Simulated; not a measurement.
**Ba2FeWO6: a trial structure relaxed**

Where does Ba2FeWO6 go from the start given, structure reported for this formula (I4/m, No. 87)?

Computed with an electronic-structure code (DFT PBE, scalar-relativistic, plane waves, PAW, unless a step's input says otherwise).

### 1 The starting structure

It takes space group I4/m (No. 87, tetragonal). Conventional cell: a = 5.745 Å, b = 5.745 Å, c = 8.111 Å, α = 90.00°, β = 90.00°, γ = 90.00°. Ba (site symmetry -4) is surrounded by 12 O at 2.87 to 2.88 Å. Around Fe (site symmetry 4/m) lie 6 O at 2.12 to 2.14 Å. W (site symmetry 4/m) has 6 O at 1.91 to 1.94 Å as nearest neighbours. O (site symmetry m) has 1 W at 1.94 Å and 1 Fe at 2.12 Å as nearest neighbours. O (site symmetry 4) has 1 W at 1.91 Å and 1 Fe at 2.14 Å as nearest neighbours.

As a file:

```cif
data_structure
_symmetry_space_group_name_H-M 'I4/m'
_symmetry_Int_Tables_number 87
_cell_length_a 5.7448
_cell_length_b 5.7448
_cell_length_c 8.1110
_cell_angle_alpha 90.000
_cell_angle_beta 90.000
_cell_angle_gamma 90.000
_cell_volume 267.69
loop_
_atom_site_label
_atom_site_type_symbol
_atom_site_symmetry_multiplicity
_atom_site_Wyckoff_symbol
_atom_site_fract_x
_atom_site_fract_y
_atom_site_fract_z
_atom_site_occupancy
Ba1 Ba 4 d 0.00000 0.50000 0.25000 1
Fe1 Fe 2 b 0.00000 0.00000 0.50000 1
W1 W 2 a 0.00000 0.00000 0.00000 1
O1 O 8 h 0.23800 0.24000 0.00000 1
O2 O 4 e 0.00000 0.00000 0.23600 1
```

### 2 A first look at the start

Contents of input.yaml:

```yaml
crystal:
  lattice:
    - [-2.8724, 2.8724, 4.0555]
    - [2.8724, -2.8724, 4.0555]
    - [2.8724, 2.8724, -4.0555]
  atoms:
    - { symbol: Ba, position: [0.75, 0.25, 0.5] }
    - { symbol: Ba, position: [0.25, 0.75, 0.5] }
    - { symbol: Fe, position: [0.5, 0.5, 0.0], spin: 4.0 }
    - { symbol: W, position: [0.0, 0.0, 0.0] }
    - { symbol: O, position: [0.24, 0.238, 0.478] }
    - { symbol: O, position: [0.238, 0.76, 0.998] }
    - { symbol: O, position: [0.76, 0.762, 0.522] }
    - { symbol: O, position: [0.762, 0.24, 0.002] }
    - { symbol: O, position: [0.236, 0.236, 0.0] }
    - { symbol: O, position: [0.764, 0.764, 0.0] }
basis:
  ecutwfc: 420
kpoints:
  mp_grid: { grid: [4, 4, 4] }
hamiltonian:
  xc: pbe
scf:
  occupations: { method: gaussian, width: 0.1 }
  lower_state_search: "off"
output:
  forces: true
  stress: true
  eigenvalues: true
  populations: true
magnetization:
  spin_polarized: true
```

Started as:

```console
$ dft run input.yaml --threads 1 --pin off --max-ram 2560MiB --backend cpu --events-out ev --progress --plain --runs-dir out
```

What it wrote, cut to the lines that bear on the results:

```text
Warning: RAYON_NUM_THREADS=1 ignored (pool sized by the plan → 1); use --threads N
[...]
Pseudopotentials: kind: paw
Pseudopotential: Ba, paw, valence charge 10, recommended cutoff 420 eV (normal), Ba.paw
Pseudopotential: Fe, paw, valence charge 16, recommended cutoff 420 eV (normal), Fe.paw
Pseudopotential: W, paw, valence charge 14, recommended cutoff 420 eV (normal), W.paw
Pseudopotential: O, paw, valence charge 6, recommended cutoff 420 eV (normal), O.paw
Functional definition: PBE
[...]
Crystal: 10 atoms, lattice volume = 133.843 Å³
Basis set: ecut = 420 eV, 2669 PW (Γ), exchange–correlation on 80×80×80 points (8 copies of the dense FFT grid, shifted against one another)
Bands: 55, of which v1, the nominal top of the filled ones, is band 43 counted from 1 (42 counted from 0)
Symmetry: 8 space group operations
Space group: I4/m (ITA 87), of the structure as read, at distance tolerance 5.1e-5 Å
Magnetic group: BNS 87.75 (UNI 735), of the structure as read, at distance tolerance 5.1e-5 Å
k-points: 14 of 64
[...]
Starting moments: Σ|m| = 4 μB on 1 of 10 sites
[...]
SCF iter   1: F=—  HF=-30189.858721 eV  |F-HF|=—  |Δ(HF+E_count)|=         —  Δρ=1.92e-1 (↑5.45e-2 ↓1.92e-1)  dr2=1.09e2  dr2_m=7.65e0  M=1.734 μB ∫|m|=1.763 μB  β_m=0.30  ethr=3.10e-3  ⟨swp⟩=10.9  Hψ=7628  notcnv=0
[...]
spin=Collinear: Kerker preconditioning applied to the charge; magnetization (m = ρ↑ − ρ↓) channel mixes plain (no charge-response kernel on spin).
[...]
SCF converged after 16 iterations
Magnetization: 4.0000 μB (45.0000 up, 41.0000 down)
Absolute magnetization: 4.3706 μB (∫|ρ↑−ρ↓|, with the PAW one-centre terms)
Spin contamination: 0.1356 ħ² per cell (⟨S²⟩ above its minimum at these occupations)
[...]
Free energy (F): -30177.819764 eV
[...]
E sigma→0 (E₀):  -30177.815529 eV
Entropy (-TS):   -0.008469 eV (-0.847 meV/atom)
Fermi energy:    12.840637 eV
[...]
--- Forces (eV/Å), atoms counted from 1 ---
  atom   1  Ba     0.00000000     0.00000000     0.00000000
  atom   2  Ba     0.00000000     0.00000000     0.00000000
  atom   3  Fe    -0.00000000     0.00000000     0.00000000
  atom   4  W     -0.00000000     0.00000000    -0.00000000
  atom   5  O      0.30539715     0.29472501     0.00000000
  atom   6  O     -0.29472501     0.30539715    -0.00000000
  atom   7  O     -0.30539715    -0.29472501     0.00000000
  atom   8  O      0.29472501    -0.30539715     0.00000000
[...]
--- Stress (GPa, compression-positive) ---
        2.974403       0.000000       0.000000
       -0.000000       2.974403       0.000000
        0.000000       0.000000       4.973420
  P = ⅓ Tr σ = 3.6407 GPa (36.407 kbar)
--- Band table (eV; the first three rows and the last of 28) ---
[...]
--- Löwdin populations: 10 sites ---
  site symbol       q [e]    m [muB]
     0     Ba      8.2504    -0.0033
     1     Ba      8.2504    -0.0033
     2     Fe     14.7746     3.6200
     3      W     12.3843    -0.1477
     4      O      6.9259     0.0930
     5      O      6.9259     0.0930
     6      O      6.9259     0.0930
     7      O      6.9259     0.0930
     8      O      6.9102     0.0873
     9      O      6.9102     0.0873
  spilling = 0.009491 (of n_electrons = 86.000000)
```

It took 23 s on 1 thread of Arm Neoverse V2, shared host; peak memory 0.53 GiB.

Site by site:

```csv
atom,moment in the atom's sphere (μB),Löwdin electrons
Ba1,0.00,8.25
Ba2,0.00,8.25
Fe3,3.48,14.77
W4,-0.06,12.38
O5,0.07,6.93
O6,0.07,6.93
O7,0.07,6.93
O8,0.07,6.93
O9,0.07,6.91
O10,0.07,6.91
```

The Löwdin counts miss 0.82 of the 86 electrons, which the atomic orbitals do not span, so they are no charges.

Read-out: pressure 3.6 GPa, largest force 0.93 eV/Å, gap on this mesh none (metal). Stress or forces are large, so a loose relaxation on a coarse mesh comes first.

### 3 Rough relaxation on the coarse mesh

Changes to input.yaml since step 2:

```diff
@@ -8,3 +8,3 @@
     - { symbol: Ba, position: [0.25, 0.75, 0.5] }
-    - { symbol: Fe, position: [0.5, 0.5, 0.0], spin: 4.0 }
+    - { symbol: Fe, position: [0.5, 0.5, 0.0], spin: 3.83 }
     - { symbol: W, position: [0.0, 0.0, 0.0] }
@@ -32 +32,6 @@
   spin_polarized: true
+relax:
+  adjacent_minimum: "off"
+  f_tol: 0.04
+  max_steps: 70
+  cell: { stress_tol: 0.4 }
```

Started as:

```console
$ dft run input.yaml --threads 1 --pin off --max-ram 2560MiB --backend cpu --events-out ev --progress --plain --runs-dir out
```

What it wrote:

```text
Warning: RAYON_NUM_THREADS=1 ignored (pool sized by the plan → 1); use --threads N
Engine: dft, aarch64-unknown-linux-gnu
Pseudopotentials: kind: paw
Pseudopotential: Ba, paw, valence charge 10, recommended cutoff 420 eV (normal), Ba.paw
Pseudopotential: Fe, paw, valence charge 16, recommended cutoff 420 eV (normal), Fe.paw
Pseudopotential: W, paw, valence charge 14, recommended cutoff 420 eV (normal), W.paw
Pseudopotential: O, paw, valence charge 6, recommended cutoff 420 eV (normal), O.paw
Functional definition: PBE
  parameter kappa = 0.804
  parameter beta = 0.06672455060314922
  exchange = pbe_x(kappa = kappa, mu = beta*pi^2/3)
  correlation = pbe_c(beta = beta)
Crystal: 10 atoms, lattice volume = 133.843 Å³
Basis set: ecut = 420 eV, 2669 PW (Γ), exchange–correlation on 80×80×80 points (8 copies of the dense FFT grid, shifted against one another)
Bands: 55, of which v1, the nominal top of the filled ones, is band 43 counted from 1 (42 counted from 0)
Symmetry: 8 space group operations
Space group: I4/m (ITA 87), of the structure as read, at distance tolerance 5.1e-5 Å
Magnetic group: BNS 87.75 (UNI 735), of the structure as read, at distance tolerance 5.1e-5 Å
k-points: 14 of 64
Non-local potential: Ba, projectors of the file, l = 0: 3, l = 1: 2, l = 2: 2, l = 3: 2
Non-local potential: Fe, projectors of the file, l = 0: 3, l = 1: 2, l = 2: 3, l = 3: 1
Non-local potential: W, projectors of the file, l = 0: 3, l = 1: 2, l = 2: 2, l = 3: 1
Non-local potential: O, projectors of the file, l = 0: 2, l = 1: 2, l = 2: 1
PAW form: soft (Blöchl's): semilocal exchange-correlation on the pseudo side does not see the compensation charge
PAW one-centre angular grid: Ba, 194 points (default); XC on 64 Gauss nodes
PAW one-centre angular grid: Fe, 590 points (default); XC on 64 Gauss nodes
PAW one-centre angular grid: W, 590 points (default); XC on 64 Gauss nodes
PAW one-centre angular grid: O, 110 points (default); XC on 64 Gauss nodes
Initial density: superposition of atomic densities (chi_scale 0.1, normalization cell, long waves kept (reshape's long-wave potential 0.01 eV rms))
Starting moments: Σ|m| = 3.83 μB on 1 of 10 sites
Initial wavefunctions: pseudopotential atomic-orbital guess
Functional: x = pbe(κ = 0.804, μ = 0.2195149727645171), c = pbe(β = 0.06672455060314922)
SCF iter   1: F=—  HF=-30190.087485 eV  |F-HF|=—  |Δ(HF+E_count)|=         —  Δρ=1.93e-1 (↑5.73e-2 ↓1.93e-1)  dr2=1.13e2  dr2_m=7.34e0  M=1.530 μB ∫|m|=1.566 μB  β_m=0.30  ethr=3.10e-3  ⟨swp⟩=10.9  Hψ=7654  notcnv=0
preconditioner: auto → Kerker (q_TF=auto, 2.534 Å⁻¹)  [metal: Δε(μ)=0.011 eV  Ē_g=12.130 eV  σ=0.100 eV  W_gap=0.06  n_scr=26 (ndim 8)  ℏωp=26.1 eV  f_vac=0.000  D(μ)=13.12/eV (n_scr^D=168)]
spin=Collinear: Kerker preconditioning applied to the charge; magnetization (m = ρ↑ − ρ↓) channel mixes plain (no charge-response kernel on spin).
SCF iter   2: F=—  HF=-30182.587602 eV  |F-HF|=—  |Δ(HF+E_count)|=    7.50e0  Δρ=6.01e-2 (↑4.82e-2 ↓6.01e-2)  dr2=1.80e1  dr2_m=1.79e-1  M=4.046 μB ∫|m|=4.343 μB  β_m=0.30  ethr=3.10e-3  ⟨swp⟩=4.4  Hψ=3901  notcnv=0  defer=117
SCF iter   3: F=—  HF=-30179.760028 eV  |F-HF|=—  |Δ(HF+E_count)|=    2.83e0  Δρ=2.85e-2 (↑2.57e-2 ↓2.85e-2)  dr2=8.18e0  dr2_m=5.31e-2  M=4.000 μB ∫|m|=4.124 μB  β_m=0.30  ethr=3.10e-3  ⟨swp⟩=3.4  Hψ=3381  notcnv=0  defer=127
SCF iter   4: F=—  HF=-30178.436382 eV  |F-HF|=—  |Δ(HF+E_count)|=    1.32e0  Δρ=2.44e-2 (↑2.44e-2 ↓2.25e-2)  dr2=2.34e0  dr2_m=7.27e-2  M=4.000 μB ∫|m|=4.172 μB  β_m=0.30  ethr=3.10e-3  ⟨swp⟩=4.4  Hψ=4092  notcnv=0  defer=139
SCF iter   5: F=—  HF=-30178.162298 eV  |F-HF|=—  |Δ(HF+E_count)|=   2.74e-1  Δρ=2.42e-2 (↑1.12e-2 ↓2.42e-2)  dr2=1.55e0  dr2_m=1.29e-1  M=4.000 μB ∫|m|=4.395 μB  β_m=0.30  ethr=2.72e-3  ⟨swp⟩=3.5  Hψ=3266  notcnv=0  defer=131
SCF iter   6: F=—  HF=-30177.854812 eV  |F-HF|=—  |Δ(HF+E_count)|=   3.07e-1  Δρ=9.96e-3 (↑6.88e-3 ↓9.96e-3)  dr2=1.88e-1  dr2_m=5.89e-2  M=4.000 μB ∫|m|=4.355 μB  β_m=0.30  ethr=1.80e-3  ⟨swp⟩=3.4  Hψ=2803  notcnv=0  defer=141
SCF iter   7: F=—  HF=-30177.819897 eV  |F-HF|=—  |Δ(HF+E_count)|=   3.49e-2  Δρ=6.70e-3 (↑6.70e-3 ↓4.84e-3)  dr2=1.37e-1  dr2_m=7.57e-3  M=4.000 μB ∫|m|=4.251 μB  β_m=0.30  ethr=2.19e-4  ⟨swp⟩=3.1  Hψ=2840  notcnv=0  defer=141
Mixer restart at iter 7: flushing history
spin-set hold released at iteration 7 (the charge has settled, or the pull on large starting moments outlasts its swing): the magnetisation degrees of freedom join the quasi-Newton model from the next iteration; the mixer history was flushed
SCF iter   8: F=—  HF=-30177.815466 eV  |F-HF|=—  |Δ(HF+E_count)|=   4.43e-3  Δρ=3.51e-3 (↑3.51e-3 ↓2.16e-3)  dr2=6.99e-3  dr2_m=8.01e-3  M=4.000 μB ∫|m|=4.307 μB  β_m=0.37  ethr=1.59e-4  ⟨swp⟩=2.1  Hψ=1961  notcnv=0  defer=141
SCF iter   9: F=—  HF=-30177.818472 eV  |F-HF|=—  |Δ(HF+E_count)|=   3.01e-3  Δρ=2.57e-3 (↑2.57e-3 ↓1.14e-3)  dr2=6.88e-3  dr2_m=2.87e-3  M=4.000 μB ∫|m|=4.319 μB  β_m=0.51  ethr=8.13e-6  ⟨swp⟩=2.0  Hψ=2368  notcnv=0  defer=141
SCF iter  10: F=—  HF=-30177.819600 eV  |F-HF|=—  |Δ(HF+E_count)|=   1.13e-3  Δρ=8.78e-4 (↑2.69e-4 ↓8.78e-4)  dr2=1.49e-3  dr2_m=2.51e-4  M=4.000 μB ∫|m|=4.362 μB  β_m=0.75  ethr=8.00e-6  ⟨swp⟩=2.1  Hψ=2564  notcnv=0  defer=141
SCF iter  11: F=—  HF=-30177.819718 eV  |F-HF|=—  |Δ(HF+E_count)|=   1.17e-4  Δρ=2.84e-4 (↑1.20e-4 ↓2.84e-4)  dr2=2.84e-4  dr2_m=1.22e-5  M=4.000 μB ∫|m|=4.367 μB  β_m=0.79  ethr=1.74e-6  ⟨swp⟩=2.1  Hψ=2522  notcnv=0  defer=141
SCF iter  12: F=—  HF=-30177.819695 eV  |F-HF|=—  |Δ(HF+E_count)|=   2.31e-5  Δρ=6.23e-5 (↑6.23e-5 ↓4.34e-5)  dr2=1.15e-5  dr2_m=1.16e-6  M=4.000 μB ∫|m|=4.366 μB  β_m=0.83  ethr=3.30e-7  ⟨swp⟩=1.9  Hψ=1770  notcnv=0  defer=141
SCF iter  13: F=—  HF=-30177.819764 eV  |F-HF|=—  |Δ(HF+E_count)|=   6.96e-5  Δρ=4.23e-5 (↑1.90e-5 ↓4.23e-5)  dr2=5.17e-6  dr2_m=3.39e-7  M=4.000 μB ∫|m|=4.366 μB  β_m=0.87  ethr=1.33e-8  ⟨swp⟩=2.0  Hψ=2614  notcnv=0  defer=141
SCF iter  14: F=—  HF=-30177.819764 eV  |F-HF|=—  |Δ(HF+E_count)|=   1.62e-7  Δρ=1.39e-5 (↑7.87e-6 ↓1.39e-5)  dr2=1.40e-6  dr2_m=2.60e-8  M=4.000 μB ∫|m|=4.367 μB  β_m=0.90  ethr=6.01e-9  ⟨swp⟩=2.3  Hψ=2085  notcnv=0  defer=141
SCF iter  15: F=-30177.819764 eV  HF=-30177.819764 eV  |F-HF|=5.44e-8  |Δ(HF+E_count)|=   5.65e-8  Δρ=3.07e-6 (↑2.87e-6 ↓3.07e-6)  dr2=9.66e-8  dr2_m=8.73e-11  M=4.000 μB ∫|m|=4.367 μB  ethr=1.16e-10  ⟨swp⟩=17.2  Hψ=10358  notcnv=0
SCF 1 converged in 15 iterations: F = -30177.819764 eV  dr2 = 9.66e-8
relax step   1: F+E_penalty+E_count = -30177.81976381 eV  Δ(F+E_penalty+E_count) = +0.000e0 eV  max|allowed force component| = 9.306e-1 eV/Å  Δτ_max = 0.0000 Å  P = +3.641 GPa  Ω = 133.843 Å³  (15 SCF iters, dr2 threshold 1.00e-7 eV, accepted)
[... 16 lines left out ...]
relax step   2: F+E_penalty+E_count = -30177.85803460 eV  Δ(F+E_penalty+E_count) = -3.827e-2 eV  max|allowed force component| = 1.552e-1 eV/Å  Δτ_max = 0.0160 Å  P = -0.852 GPa  Ω = 136.603 Å³  energy of the carried Pulay correction = -9.057e-3 eV  (7 SCF iters, dr2 threshold 1.00e-6 eV, accepted)
[... 11 lines left out ...]
relax step   3: F+E_penalty+E_count = -30177.86339097 eV  Δ(F+E_penalty+E_count) = -5.356e-3 eV  max|allowed force component| = 1.131e-1 eV/Å  Δτ_max = 0.0040 Å  P = -0.214 GPa  Ω = 135.993 Å³  energy of the carried Pulay correction = -7.072e-3 eV  (6 SCF iters, dr2 threshold 1.00e-6 eV, accepted)
[... 11 lines left out ...]
relax step   4: F+E_penalty+E_count = -30177.86551932 eV  Δ(F+E_penalty+E_count) = -2.128e-3 eV  max|allowed force component| = 1.241e-2 eV/Å  Δτ_max = 0.0092 Å  P = -0.022 GPa  Ω = 135.701 Å³  energy of the carried Pulay correction = -6.118e-3 eV  (6 SCF iters, dr2 threshold 8.00e-7 eV, accepted)
[... 12 lines left out ...]
relax step   5: F+E_penalty+E_count = -30177.87157680 eV  Δ(F+E_penalty+E_count) = -6.057e-3 eV  max|allowed force component| = 1.235e-2 eV/Å  Δτ_max = 0.0000 Å  P = +0.060 GPa  Ω = 135.701 Å³  stress off target by 7.21e-2 GPa  SCF on the basis re-selected at this cell (its energy is not comparable with the rows above)  (7 SCF iters)
basis re-selected at this cell: Δ(F+E_penalty+E_count) = -6.057e-3 eV, ΔP = +0.082 GPa vs the last step (what re-selecting the basis moved, of the pressure what is left beyond the Pulay correction that the steps carried, after the strain that the cell walked since its last selection, with what the two solves' SCF thresholds leave and, on support functions, any second-order correction that the steps lacked; it is no measure of the basis error at this ecutwfc). This SCF's stress stands 7.21e-2 GPa from its target on what of the cell is left free (relax.cell.stress_tol is 4.00e-1 GPa) and its largest allowed force component is 1.23e-2 eV/Å (relax.f_tol is 4.00e-2 eV/Å): within both
SCF converged after 7 iterations
Magnetization: 4.0000 μB (45.0000 up, 41.0000 down)
Absolute magnetization: 4.4126 μB (∫|ρ↑−ρ↓|, with the PAW one-centre terms)
Spin contamination: 0.1553 ħ² per cell (⟨S²⟩ above its minimum at these occupations)
Per-site moments (μB) at R_I (Å): [(-0.004805186558937945, 1.1900457209190547), (-0.004805186558937964, 1.1900457209190547), (3.497378969872923, 0.8759306637971425), (-0.07324700426734135, 0.8063199112185636), (0.07112560869617918, 0.8063199112185636), (0.07112560869617902, 0.8063199112185636), (0.07112560869617919, 0.8063199112185636), (0.0711256086961791, 0.8063199112185636), (0.07104941527361472, 0.8064168327424547), (0.07104941527361483, 0.806416832742455)]
Free energy (F): -30177.871577 eV
Harris-Foulkes:  -30177.871577 eV  (|F-HF|=5.82e-11)
Internal energy: -30177.863413 eV  (E = F + TS)
E sigma→0 (E₀):  -30177.867495 eV
Entropy (-TS):   -0.008164 eV (-0.816 meV/atom)
Fermi energy:    12.593338 eV
--- Per-component energies (eV) ---
  E_band       = -477.769036
  E_kinetic    = 2177.002482
  E_local      = -6522.604490  (includes V_loc(G=0)·N_el)
  E_nonlocal   = 629.170075
  E_hartree    = 2588.328009
  E_xc         = -1163.503512
  E_vxc        = -1226.364130  (∫ρ·V_xc dr)
  E_paw        = -21330.581546  (= ΣΔE_a)
  E_vpaw       = -711.645271  (= ΣTr[D̂ρ^β])
  E_aug_tail   = 0.015215  (compensation charges beyond the density's cutoff)
  E_ewald      = -6555.689646
  E_smearing   = -0.008164  (= −TS)
  E_closure    = 0.000000  (closes the sum)
  Σ components = -30177.871577   (vs F -30177.871577, Δ=0.00e0)
--- Forces (eV/Å), atoms counted from 1 ---
  atom   1  Ba     0.00000000    -0.00000000     0.00000000
  atom   2  Ba     0.00000000     0.00000000     0.00000000
  atom   3  Fe    -0.00000000     0.00000000    -0.00000000
  atom   4  W     -0.00000000     0.00000000     0.00000000
  atom   5  O     -0.00749386    -0.00822207     0.00000000
  atom   6  O      0.00822207    -0.00749386    -0.00000000
  atom   7  O      0.00749386     0.00822207     0.00000000
  atom   8  O     -0.00822207     0.00749386     0.00000000
  atom   9  O      0.00000000     0.00000000    -0.01234589
  atom  10  O      0.00000000     0.00000000     0.01234589
  max |Σ_I F_I| component: 2.60e-18 eV/Å
--- Stress (GPa, compression-positive) ---
        0.072086       0.000000       0.000000
       -0.000000       0.072086       0.000000
        0.000000       0.000000       0.036987
  P = ⅓ Tr σ = 0.0604 GPa (0.604 kbar)
--- Band table (eV; the first three rows and the last of 28) ---
  k-point 0 ↑: bands = ["-77.4964", "-63.7355", "-43.5317", "-43.5317", "-43.5313", "-27.9654", "-27.9654", "-27.9652", "-14.5953", "-14.3896", "-6.9716", "-6.2798", "-6.2786", "-5.8209", "-5.8209", "-5.8194", "-0.3850", "-0.3850", "-0.3839", "0.2339", "0.2349", "0.2349", "4.8319", "5.5264", "5.5293", "7.0574", "7.0598", "7.0598", "7.6941", "7.6941", "7.6944", "9.0514", "9.0523", "9.0523", "9.1657", "9.1657", "9.1657", "9.8121", "9.8121", "9.8122", "10.1187", "10.1187", "10.1194", "10.2869", "10.2900", "13.8229", "13.8229", "13.8235", "15.3238", "15.3272", "16.4431", "16.7253", "16.7253", "16.7262", "18.7198"]
[... 3 lines left out ...]
--- Relaxed structure (4 steps of the walk, 4 accepted, 1 SCFs on fresh bases) ---
  F+E_penalty+E_count = -30177.87157680 eV   max|allowed force component| = 1.235e-2 eV/Å   (the final SCF, on the basis selected at the relaxed cell)
  cell:  # Å, volume = 135.7012 Å³
    - [-2.883710917916339, 2.883710917916339, 4.07962474666015]
    - [2.883710917916339, -2.883710917916339, 4.07962474666015]
    - [2.883710917916339, 2.883710917916339, -4.07962474666015]
  atoms:
    - { symbol: Ba, position: [0.7499999999999999, 0.24999999999999994, 0.4999999999999999] }
    - { symbol: Ba, position: [0.24999999999999994, 0.7499999999999999, 0.4999999999999999] }
    - { symbol: Fe, position: [0.49999999999999994, 0.49999999999999994, -3.774551498696109e-21] }
    - { symbol: W, position: [6.788762250007229e-35, -3.774551498696481e-21, -3.774551498696413e-21] }
    - { symbol: O, position: [0.23971623276432122, 0.23959399670447706, 0.4793102294687983] }
    - { symbol: O, position: [0.2395939967044771, 0.7602837672356787, 0.9998777639401558] }
    - { symbol: O, position: [0.7602837672356786, 0.7604060032955227, 0.5206897705312017] }
    - { symbol: O, position: [0.7604060032955227, 0.23971623276432102, 0.00012223605984401642] }
    - { symbol: O, position: [0.23959923019364915, 0.23959923019364915, -3.7745514986962975e-21] }
    - { symbol: O, position: [0.7604007698063507, 0.7604007698063507, -3.774551498696152e-21] }
--- Löwdin populations: 10 sites ---
  site symbol       q [e]    m [muB]
     0     Ba      8.2521    -0.0032
     1     Ba      8.2521    -0.0032
     2     Fe     14.7614     3.6310
     3      W     12.3924    -0.1692
     4      O      6.9216     0.0927
     5      O      6.9216     0.0927
     6      O      6.9216     0.0927
     7      O      6.9216     0.0927
     8      O      6.9219     0.0926
     9      O      6.9219     0.0926
  spilling = 0.009440 (of n_electrons = 86.000000)
```

It took 74 s on 1 thread of Arm Neoverse V2, shared host; peak memory 0.56 GiB.

Relaxation path:

| step | energy from step 1 (eV/cell) | largest force component (eV/Å) | pressure (GPa) | volume (Å³) |
| --- | --- | --- | --- | --- |
| 1 | 0.0000 | 0.9306 | 3.64 | 133.84 |
| 2 | -0.0383 | 0.1552 | -0.85 | 136.60 |
| 3 | -0.0436 | 0.1131 | -0.21 | 135.99 |
| 4 | -0.0458 | 0.0124 | -0.02 | 135.70 |
| 5 | -0.0518 | 0.0123 | 0.06 | 135.70 |

Step 1 is the start. Step 5 repeats the geometry before it on a plane-wave basis chosen anew for that cell, so its energy need not be comparable with the rows above.

Lengths and angles in the start's conventional setting:

|  | before | after | change |
| --- | --- | --- | --- |
| a (Å) | 5.745 | 5.767 | +0.4 % |
| b (Å) | 5.745 | 5.767 | +0.4 % |
| c (Å) | 8.111 | 8.159 | +0.6 % |
| volume (Å³/atom) | 13.38 | 13.57 | +1.4 % |
| shortest distance (Å) | 1.914 | 1.955 | +2.1 % |
| space group (0.01 Å) | I4/m | Fm-3m | changed |

Per atom:

```csv
atom,moment in the atom's sphere (μB),Löwdin electrons
Ba1,0.00,8.25
Ba2,0.00,8.25
Fe3,3.50,14.76
W4,-0.07,12.39
O5,0.07,6.92
O6,0.07,6.92
O7,0.07,6.92
O8,0.07,6.92
O9,0.07,6.92
O10,0.07,6.92
```

The Löwdin counts miss 0.81 of the 86 electrons, which the atomic orbitals do not span, so they are no charges.

(Part 1 of 2 ends here.)
